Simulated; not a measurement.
# Al2O3: biaxial against axial strain, part 2 of 2

The task, for Al2O3: strain the cell in the xy plane and along z independently.

DFT r2SCAN, scalar-relativistic, plane waves, PAW. The steps go on from the part before.

## (9) Point p = 0.080, q = -0.080

Input file input.yaml:

```yaml
crystal:
  lattice:
    - [1.6209107078, 0.9358332335, 5.3053766776]
    - [-1.6209107078, 0.9358332335, 5.3053766776]
    - [0.0, -1.871666467, 5.3053766776]
  atoms:
    - { symbol: Al, position: [0.80706128, 0.80706128, 0.80706128] }
    - { symbol: Al, position: [0.30673961, 0.30673961, 0.30673961] }
    - { symbol: O, position: [0.97182741, 0.97182741, 0.97182741] }
    - { symbol: O, position: [0.41787587, 0.41787587, 0.41787587] }
    - { symbol: O, position: [0.19349481, 0.19349481, 0.19349481] }
basis:
  ecutwfc: 500
kpoints:
  mp_grid: { grid: [12, 12, 12] }
hamiltonian:
  xc: r2scan
scf:
  occupations: { method: gaussian, width: 0.05 }
output:
  forces: true
  stress: true
  eigenvalues: true
```

Run with:

```bash
dft run input.yaml --threads 1 --pin off --max-ram 2560MiB --backend cpu --events-out ev --progress --plain --runs-dir out
```

Output, shortened:

```text
[...]
SCF converged after 8 iterations
Free energy (F): -2793.805186 eV
[...]
E sigma→0 (E₀):  -2793.805186 eV
Fermi energy:    8.576491 eV
[...]
--- Forces (eV/Å), atoms counted from 1 ---
  atom   1  Al     0.00000000     0.00000000     0.81070952
  atom   2  Al     0.00000000    -0.00000000    -0.55880028
  atom   3  O      0.00000000     0.00000000    -0.24124912
  atom   4  O      0.00000000     0.00000000     1.34096995
  atom   5  O      0.00000000    -0.00000000    -1.35181346
[...]
--- Stress (GPa, compression-positive) ---
      -28.490763       0.000000       0.000000
        0.000000     -28.490763      -0.000000
        0.000000      -0.000000      18.698298
  P = ⅓ Tr σ = -12.7611 GPa (-127.611 kbar)
--- Band table (eV; the first three rows and the last of 189) ---
  k-point 0: bands = ["-13.4068", "-11.2902", "-11.1205", "1.6646", "3.0290", "3.6555", "3.6555", "4.1306", "4.1306", "5.2907", "5.2907", "6.6590", "10.4940", "14.6264", "14.8576", "18.5640"]
[...]
```

Run time: 15 s. Hardware: 1 thread of Intel Xeon 6975P-C (Granite Rapids), shared host; peak memory 0.62 GiB.

## (10) At p = 0.080, q = 0.000

input.yaml, as its differences from that of step 9:

```diff
@@ -2,5 +2,5 @@
   lattice:
-    - [1.6209107078, 0.9358332335, 5.3053766776]
-    - [-1.6209107078, 0.9358332335, 5.3053766776]
-    - [0.0, -1.871666467, 5.3053766776]
+    - [1.6209107078, 0.9358332335, 5.76671378]
+    - [-1.6209107078, 0.9358332335, 5.76671378]
+    - [0.0, -1.871666467, 5.76671378]
   atoms:
```

Run with:

```bash
dft run input.yaml --threads 1 --pin off --max-ram 2560MiB --backend cpu --events-out ev --progress --plain --runs-dir out
```

Output, shortened:

```text
[...]
SCF converged after 8 iterations
Free energy (F): -2793.851754 eV
[...]
E sigma→0 (E₀):  -2793.851754 eV
Fermi energy:    7.432394 eV
[...]
--- Forces (eV/Å), atoms counted from 1 ---
  atom   1  Al    -0.00000000     0.00000000     0.31442117
  atom   2  Al     0.00000000     0.00000000    -0.14773341
  atom   3  O      0.00000000    -0.00000000    -0.05365300
  atom   4  O     -0.00000000     0.00000000     0.30743651
  atom   5  O      0.00000000    -0.00000000    -0.42082272
[...]
--- Stress (GPa, compression-positive) ---
      -34.552756       0.000000       0.000000
        0.000000     -34.552756       0.000000
        0.000000       0.000000     -12.137604
  P = ⅓ Tr σ = -27.0810 GPa (-270.810 kbar)
--- Band table (eV; the first three rows and the last of 189) ---
  k-point 0: bands = ["-13.8685", "-12.3792", "-11.7900", "1.0474", "2.0748", "2.5920", "2.5920", "3.7252", "3.7252", "4.5426", "4.5426", "5.6922", "9.1726", "13.0046", "13.2198", "17.5745"]
[...]
```

Wall time 16 s (1 thread of Intel Xeon 6975P-C (Granite Rapids), shared host); peak memory 0.61 GiB.

## (11) Point p = 0.080, q = 0.080

input.yaml, as its differences from that of step 10:

```diff
@@ -2,5 +2,5 @@
   lattice:
-    - [1.6209107078, 0.9358332335, 5.76671378]
-    - [-1.6209107078, 0.9358332335, 5.76671378]
-    - [0.0, -1.871666467, 5.76671378]
+    - [1.6209107078, 0.9358332335, 6.2280508824]
+    - [-1.6209107078, 0.9358332335, 6.2280508824]
+    - [0.0, -1.871666467, 6.2280508824]
   atoms:
```

Run with:

```bash
dft run input.yaml --threads 1 --pin off --max-ram 2560MiB --backend cpu --events-out ev --progress --plain --runs-dir out
```

Output, shortened:

```text
[...]
SCF converged after 8 iterations
Free energy (F): -2793.282299 eV
[...]
E sigma→0 (E₀):  -2793.282299 eV
Fermi energy:    6.334419 eV
[...]
--- Forces (eV/Å), atoms counted from 1 ---
  atom   1  Al     0.00000000     0.00000000     0.03182724
  atom   2  Al     0.00000000     0.00000000     0.06764546
  atom   3  O      0.00000000     0.00000000     0.03241462
  atom   4  O      0.00000000     0.00000000     0.31464108
  atom   5  O      0.00000000    -0.00000000    -0.44647472
[...]
--- Stress (GPa, compression-positive) ---
      -36.653406       0.000000      -0.000000
        0.000000     -36.653406      -0.000000
        0.000000      -0.000000     -29.773227
  P = ⅓ Tr σ = -34.3600 GPa (-343.600 kbar)
--- Band table (eV; the first three rows and the last of 189) ---
  k-point 0: bands = ["-14.5981", "-13.1526", "-12.2738", "0.5507", "1.1714", "1.4089", "1.4089", "3.4308", "3.4308", "4.0497", "4.0497", "4.7780", "7.8908", "11.4221", "12.1600", "16.5427"]
[...]
```

It took 17 s on 1 thread of Intel Xeon 6975P-C (Granite Rapids), shared host; peak memory 0.64 GiB.

## (12) Point p = -0.080, q = -0.040

input.yaml, as its differences from that of step 11:

```diff
@@ -2,5 +2,5 @@
   lattice:
-    - [1.6209107078, 0.9358332335, 6.2280508824]
-    - [-1.6209107078, 0.9358332335, 6.2280508824]
-    - [0.0, -1.871666467, 6.2280508824]
+    - [1.3807757882, 0.797191273, 5.5360452288]
+    - [-1.3807757882, 0.797191273, 5.5360452288]
+    - [0.0, -1.594382546, 5.5360452288]
   atoms:
```

Run with:

```bash
dft run input.yaml --threads 1 --pin off --max-ram 2560MiB --backend cpu --events-out ev --progress --plain --runs-dir out
```

Output, shortened:

```text
[...]
SCF converged after 7 iterations
Free energy (F): -2792.918241 eV
[...]
E sigma→0 (E₀):  -2792.918241 eV
Fermi energy:    13.977601 eV
[...]
--- Forces (eV/Å), atoms counted from 1 ---
  atom   1  Al     0.00000000    -0.00000000    -0.28378058
  atom   2  Al     0.00000000    -0.00000000     0.09152091
  atom   3  O      0.00000000    -0.00000000    -0.06417659
  atom   4  O      0.00000000     0.00000000    -1.00285634
  atom   5  O      0.00000000     0.00000000     1.25892274
[...]
--- Stress (GPa, compression-positive) ---
       91.319141       0.000000       0.000000
        0.000000      91.319141       0.000000
        0.000000       0.000000      51.080372
  P = ⅓ Tr σ = 77.9062 GPa (779.062 kbar)
--- Band table (eV; the first three rows and the last of 189) ---
  k-point 0: bands = ["-12.2826", "-10.0962", "-8.5312", "4.3888", "4.6443", "5.4749", "5.4749", "8.0506", "8.0506", "9.2781", "9.2781", "10.3252", "17.6300", "20.5538", "21.2516", "26.1282"]
[...]
```

Run time: 11 s. Hardware: 1 thread of Intel Xeon 6975P-C (Granite Rapids), shared host; peak memory 0.58 GiB.

## (13) Point p = -0.080, q = 0.040

input.yaml, as its differences from that of step 12:

```diff
@@ -2,5 +2,5 @@
   lattice:
-    - [1.3807757882, 0.797191273, 5.5360452288]
-    - [-1.3807757882, 0.797191273, 5.5360452288]
-    - [0.0, -1.594382546, 5.5360452288]
+    - [1.3807757882, 0.797191273, 5.9973823312]
+    - [-1.3807757882, 0.797191273, 5.9973823312]
+    - [0.0, -1.594382546, 5.9973823312]
   atoms:
```

Run with:

```bash
dft run input.yaml --threads 1 --pin off --max-ram 2560MiB --backend cpu --events-out ev --progress --plain --runs-dir out
```

Output, shortened:

```text
[...]
SCF converged after 7 iterations
Free energy (F): -2793.355162 eV
[...]
E sigma→0 (E₀):  -2793.355162 eV
Fermi energy:    12.219365 eV
[...]
--- Forces (eV/Å), atoms counted from 1 ---
  atom   1  Al     0.00000000     0.00000000    -0.46357052
  atom   2  Al     0.00000000     0.00000000     0.37332615
  atom   3  O      0.00000000     0.00000000    -0.11039356
  atom   4  O      0.00000000    -0.00000000    -0.77157112
  atom   5  O      0.00000000    -0.00000000     0.97244022
[...]
--- Stress (GPa, compression-positive) ---
       74.211616       0.000000       0.000000
        0.000000      74.211616       0.000000
        0.000000       0.000000      -1.252400
  P = ⅓ Tr σ = 49.0569 GPa (490.569 kbar)
--- Band table (eV; the first three rows and the last of 189) ---
  k-point 0: bands = ["-13.5725", "-10.9467", "-9.2429", "3.0634", "3.5445", "3.7003", "3.7003", "7.6936", "7.6936", "8.6596", "8.6596", "8.8728", "15.5659", "19.3835", "19.5225", "23.8514"]
[...]
```

Wall time 11 s (1 thread of Intel Xeon 6975P-C (Granite Rapids), shared host); peak memory 0.61 GiB.

## (14) Point p = -0.040, q = -0.080

input.yaml, as its differences from that of step 13:

```diff
@@ -2,5 +2,5 @@
   lattice:
-    - [1.3807757882, 0.797191273, 5.9973823312]
-    - [-1.3807757882, 0.797191273, 5.9973823312]
-    - [0.0, -1.594382546, 5.9973823312]
+    - [1.4408095181, 0.8318517631, 5.3053766776]
+    - [-1.4408095181, 0.8318517631, 5.3053766776]
+    - [0.0, -1.6637035262, 5.3053766776]
   atoms:
```

Run with:

```bash
dft run input.yaml --threads 1 --pin off --max-ram 2560MiB --backend cpu --events-out ev --progress --plain --runs-dir out
```

Output, shortened:

```text
Warning: RAYON_NUM_THREADS=1 ignored (pool sized by the plan → 1); use --threads N
[...]
[... 4 set-up lines as earlier in the session ...]
[...]
Crystal: 5 atoms, lattice volume = 38.152 Å³
Basis set: ecut = 500 eV, 973 PW (Γ), FFT grids on a1−a3, a2−a3, a3, exchange–correlation on 96×96×180 points (64 copies of the dense FFT grid, shifted against one another)
Bands: 17, of which v1, the nominal top of the filled ones, is band 12 counted from 1 (11 counted from 0)
[... 2 set-up lines as earlier in the session ...]
k-points: 189 of 1728 (time reversal used)
[...]
SCF converged after 7 iterations
Free energy (F): -2793.707759 eV
[...]
E sigma→0 (E₀):  -2793.707759 eV
Fermi energy:    13.055095 eV
[...]
--- Forces (eV/Å), atoms counted from 1 ---
  atom   1  Al     0.00000000    -0.00000000     0.12492176
  atom   2  Al     0.00000000     0.00000000    -0.27153695
  atom   3  O     -0.00000000     0.00000000    -0.03068904
  atom   4  O     -0.00000000    -0.00000000     0.17900878
  atom   5  O      0.00000000    -0.00000000    -0.00194122
[...]
--- Stress (GPa, compression-positive) ---
       48.890771       0.000000       0.000000
        0.000000      48.890771      -0.000000
        0.000000      -0.000000      64.483343
  P = ⅓ Tr σ = 54.0883 GPa (540.883 kbar)
--- Band table (eV; the first three rows and the last of 189) ---
  k-point 0: bands = ["-12.2547", "-9.9503", "-8.9361", "3.9952", "4.8113", "5.5717", "5.5717", "7.0284", "7.0284", "8.3355", "8.3355", "9.8457", "16.2645", "19.2206", "20.0631", "24.4201"]
[...]
```

It took 11 s on 1 thread of Intel Xeon 6975P-C (Granite Rapids), shared host; peak memory 0.59 GiB.

## (15) Point p = -0.040, q = 0.000

input.yaml, as its differences from that of step 14:

```diff
@@ -2,5 +2,5 @@
   lattice:
-    - [1.4408095181, 0.8318517631, 5.3053766776]
-    - [-1.4408095181, 0.8318517631, 5.3053766776]
-    - [0.0, -1.6637035262, 5.3053766776]
+    - [1.4408095181, 0.8318517631, 5.76671378]
+    - [-1.4408095181, 0.8318517631, 5.76671378]
+    - [0.0, -1.6637035262, 5.76671378]
   atoms:
@@ -23 +23,5 @@
   eigenvalues: true
+  write_density: true
+  write_potential: true
+  elf: true
+  volumetric_format: npy
```

Run with:

```bash
dft run input.yaml --threads 1 --pin off --max-ram 2560MiB --backend cpu --events-out ev --progress --plain --runs-dir out
```

Output:

```text
Warning: RAYON_NUM_THREADS=1 ignored (pool sized by the plan → 1); use --threads N
basis.fft_grid_basis auto: the FFT boxes are laid along the combinations [[1, -1, 0], [0, 1, 0], [0, -1, 1]] of the cell's own vectors, 2.882, 6.002 and 2.882 Å long. The dense box has 24×45×24 points. Along the cell's own vectors, as sized, it would have 45×45×45, 3.52 times as many. Of the 6 symmetry operations that the crystal satisfies within crystal.symmetry.tolerance (time reversal apart; of a slab, those that keep its plane) the dense box along the cell's own vectors carries 6, and the one as laid loses 4 of those. basis.fft_grid_basis: typed keeps the cell's own vectors: state it where this run's energies or levels are differenced outside the engine with another run's, or held beside a run that keeps those vectors. Those combinations have planes normal to reciprocal vector 3, as the cell's own vectors have. Each planar average written beside output.write_density, output.write_potential has a row for each plane of the box: 24. The volumetric files lie along those combinations, not along the cell's own vectors: a cube or XSF file states them, and fields.json those of NumPy files.
[... 10 set-up lines as earlier in the session ...]
Crystal: 5 atoms, lattice volume = 41.470 Å³
Basis set: ecut = 500 eV, 1029 PW (Γ), FFT grids on a1−a2, a2, −a2+a3, exchange–correlation on 96×180×96 points (64 copies of the dense FFT grid, shifted against one another)
Bands: 17, of which v1, the nominal top of the filled ones, is band 12 counted from 1 (11 counted from 0)
[... 2 set-up lines as earlier in the session ...]
k-points: 189 of 1728 (time reversal used)
[... 10 set-up lines as earlier in the session ...]
SCF iter   1: F=—  HF=-2794.184691 eV  |F-HF|=—  |Δ(HF+E_count)|=         —  Δρ=9.49e-3  dr2=3.76e-2  dr2_τ=4.04e-1  ethr=1.77e-3  ⟨swp⟩=5.9  Hψ=19057  notcnv=0
preconditioner: auto → none  [insulator: Δε(μ)=6.020 eV  Ē_g=19.207 eV  σ=0.050 eV  W_gap=1.00  n_scr=4 (ndim 8)  ℏωp=28.2 eV  f_vac=0.000  D(μ)=0.00/eV (n_scr^D=0)  ε∞_Penn≈3.2]
SCF iter   2: F=—  HF=-2794.436834 eV  |F-HF|=—  |Δ(HF+E_count)|=   2.52e-1  Δρ=5.60e-3  dr2=5.15e-3  dr2_τ=1.11e-3  ethr=1.57e-4  ⟨swp⟩=3.0  Hψ=8445  notcnv=0  defer=189
SCF iter   3: F=—  HF=-2794.436787 eV  |F-HF|=—  |Δ(HF+E_count)|=   4.62e-5  Δρ=2.11e-3  dr2=8.90e-4  dr2_τ=1.43e-4  ethr=2.15e-5  ⟨swp⟩=3.0  Hψ=5500  notcnv=0  defer=189
SCF iter   4: F=—  HF=-2794.436750 eV  |F-HF|=—  |Δ(HF+E_count)|=   3.77e-5  Δρ=1.02e-3  dr2=3.51e-4  dr2_τ=5.62e-5  ethr=3.71e-6  ⟨swp⟩=2.0  Hψ=4809  notcnv=0  defer=189
SCF iter   5: F=—  HF=-2794.436653 eV  |F-HF|=—  |Δ(HF+E_count)|=   9.64e-5  Δρ=9.75e-5  dr2=2.00e-6  dr2_τ=3.59e-7  ethr=1.46e-6  ⟨swp⟩=2.3  Hψ=4460  notcnv=0  defer=189
SCF iter   6: F=—  HF=-2794.436654 eV  |F-HF|=—  |Δ(HF+E_count)|=   4.63e-7  Δρ=4.32e-5  dr2=4.77e-7  dr2_τ=6.66e-8  ethr=8.33e-9  ⟨swp⟩=2.1  Hψ=5024  notcnv=0  defer=189
SCF iter   7: F=-2794.436654 eV  HF=-2794.436654 eV  |F-HF|=4.79e-9  |Δ(HF+E_count)|=   8.09e-8  Δρ=1.26e-5  dr2=3.38e-8  dr2_τ=7.44e-9  ethr=4.17e-10  ⟨swp⟩=10.8  Hψ=24908  notcnv=0
SCF 1 converged in 7 iterations: F = -2794.436654 eV  dr2 = 3.38e-8
SCF converged after 7 iterations
Free energy (F): -2794.436654 eV
Harris-Foulkes:  -2794.436654 eV  (|F-HF|=4.79e-9)
Internal energy: -2794.436654 eV  (E = F + TS)
E sigma→0 (E₀):  -2794.436654 eV
Fermi energy:    11.474044 eV
--- Per-component energies (eV) ---
  E_band       = 21.082931
  E_kinetic    = 604.009226
  E_local      = -999.228498  (includes V_loc(G=0)·N_el)
  E_nonlocal   = 161.872976
  E_hartree    = 372.510948
  E_xc         = -302.334949
  E_vxc        = -391.523663  (∫ρ·V_xc dr)
  E_paw        = -1430.362142  (= ΣΔE_a)
  E_vpaw       = -122.688382  (= ΣTr[D̂ρ^β])
  E_aug_tail   = 0.003200  (compensation charges beyond the density's cutoff)
  E_vtau       = 23.618746  (kinetic-family band-sum trace: ∫τ·v_τ [+ j·A + Jᵃ·Aᵃ] dr)
  E_ewald      = -1200.691377
  E_core_change = -0.216039  (= ΣΔE_core)
  E_smearing   = -0.000000  (= −TS)
  E_closure    = -0.000000  (closes the sum)
  Σ components = -2794.436654   (vs F -2794.436654, Δ=0.00e0)
--- Forces (eV/Å), atoms counted from 1 ---
  atom   1  Al    -0.00000000    -0.00000000    -0.20006417
  atom   2  Al     0.00000000     0.00000000     0.10576189
  atom   3  O      0.00000000     0.00000000    -0.01268574
  atom   4  O     -0.00000000    -0.00000000    -0.39721576
  atom   5  O      0.00000000     0.00000000     0.50367964
  max |Σ_I F_I| component: 5.24e-4 eV/Å
--- Stress (GPa, compression-positive) ---
       33.143289      -0.000000       0.000000
        0.000000      33.143289       0.000000
        0.000000       0.000000      10.276108
  P = ⅓ Tr σ = 25.5209 GPa (255.209 kbar)
--- Band table (eV; the first three rows and the last of 189) ---
  k-point 0: bands = ["-13.1299", "-11.1351", "-9.7127", "3.1339", "3.3774", "3.9928", "3.9928", "6.5937", "6.5937", "7.5939", "7.5939", "8.4665", "14.4816", "17.8704", "18.1201", "23.0896", "23.0896"]
  k-point 1: bands = ["-13.0514", "-11.0805", "-9.6751", "2.8825", "3.3640", "3.9526", "4.0445", "6.4162", "6.5076", "7.2869", "7.5815", "8.3637", "14.8649", "18.1584", "18.3302", "22.7257", "23.2932"]
  k-point 2: bands = ["-12.8281", "-10.9241", "-9.5775", "2.3361", "3.1959", "3.8453", "4.1178", "5.8990", "6.2897", "6.7460", "7.5358", "8.0895", "15.7072", "18.6072", "19.0062", "21.9642", "22.6613"]
  k-point 188: bands = ["-12.9408", "-11.6724", "-9.2846", "1.7157", "3.9846", "3.9846", "6.3303", "6.4799", "6.6467", "6.6467", "7.5472", "7.5472", "15.7314", "16.8850", "17.8355", "22.9873", "22.9873"]
```

Wall time 18 s (1 thread of Intel Xeon 6975P-C (Granite Rapids), shared host); peak memory 0.6 GiB.

The maps below are laid out on this run's own conventional cell (a, b, c = 2.882, 2.882, 17.300 Å).

Density in a lattice plane of the grid's cell (edges 2.88 and 17.30 Å, at 0.000 of the third edge), which holds Al and O.

Ten even steps from ' ' (0.05 e/Å³) to '@' (7.44 e/Å³):
```
**::      ::
            
            
            
            
            
      ..    
            
            
            
--..      ..
##--      --
            
            
            
@@==      ==
..          
            
            
==..      ..
```
Columns run along the first of these edges and rows up along the second, over one cell in 6 and 20 even steps from the bottom left corner. Atoms in the plane (fractional): Al at (0.00, 0.81), Al at (0.00, 0.31), O at (0.00, 0.97), O at (0.00, 0.42), O at (0.00, 0.19).

ELF in the same plane.

Values, 12 rows by 6 columns:
```
0.54 0.31 0.09 0.16 0.09 0.31
0.01 0.14 0.52 0.54 0.53 0.14
0.07 0.27 0.63 0.71 0.63 0.27
0.03 0.12 0.47 0.63 0.47 0.12
0.01 0.04 0.08 0.10 0.08 0.03
0.04 0.09 0.53 0.82 0.52 0.09
0.25 0.77 0.61 0.06 0.62 0.77
0.00 0.04 0.46 0.65 0.46 0.05
0.78 0.45 0.09 0.12 0.09 0.44
0.76 0.82 0.51 0.07 0.52 0.82
0.02 0.12 0.63 0.81 0.63 0.12
0.81 0.82 0.46 0.05 0.46 0.81
```
Columns run along the first of these edges and rows up along the second, over one cell in 6 and 12 even steps from the bottom left corner. Atoms in the plane (fractional): Al at (0.00, 0.81), Al at (0.00, 0.31), O at (0.00, 0.97), O at (0.00, 0.42), O at (0.00, 0.19).

Both are smooth fields of the valence electrons: close to the nuclei they are not physical.

Maxima of ELF outside the ion cores: 0.87 on the O–Al line, 0.7 Å from O; 0.86 in the shell around O, 0.7 Å from O.

## (16) The scan collected

Energy above the undisturbed cell in meV/atom; points alike by symmetry are filled in, and a dash was not computed:

```csv
p \ q,-0.080,-0.040,0.000,0.040,0.080
-0.080,503.1,372.4,304.0,285.0,305.9
-0.040,214.5,–,68.7,–,–
0.000,96.7,–,0.0,–,61.9
0.040,–,–,–,–,–
0.080,195.0,–,185.7,–,299.6
```

Pressure in GPa:

```
 p \ q  -0.080  -0.040  0.000  0.040  0.080
-0.080    98.2    77.9   61.8   49.1   38.9
-0.040    54.1       –   25.5      –      –
 0.000    23.2       –    0.7      –  -12.3
 0.040       –       –      –      –      –
 0.080   -12.8       –  -27.1      –  -34.4
```

Gap on the mesh in eV:

| p \ q | -0.080 | -0.040 | 0.000 | 0.040 | 0.080 |
| --- | --- | --- | --- | --- | --- |
| -0.080 | 7.50 | 7.30 | 7.03 | 6.69 | 6.08 |
| -0.040 | 6.42 | – | 6.02 | – | – |
| 0.000 | 5.46 | – | 5.09 | – | 4.58 |
| 0.040 | – | – | – | – | – |
| 0.080 | 3.84 | – | 3.48 | – | 3.11 |

## (17) Summary of results

The summary covers parts 1 to 2.

| quantity | value |
| --- | --- |
| highest point | 503.1 meV/atom at (p, q) = (-0.080, -0.080) |
| lowest point away from the origin | 61.9 meV/atom at (0.000, 0.080) |

In words: The undisturbed cell is the lowest computed point. At |p| = |q| = 0.080, points where p and q have the same sign cost 401.3 meV/atom on average, those of opposite sign 250.5: stretching in the plane is cheaper with a contraction along z. The gap on the mesh runs from 3.11 to 7.50 eV over the map.
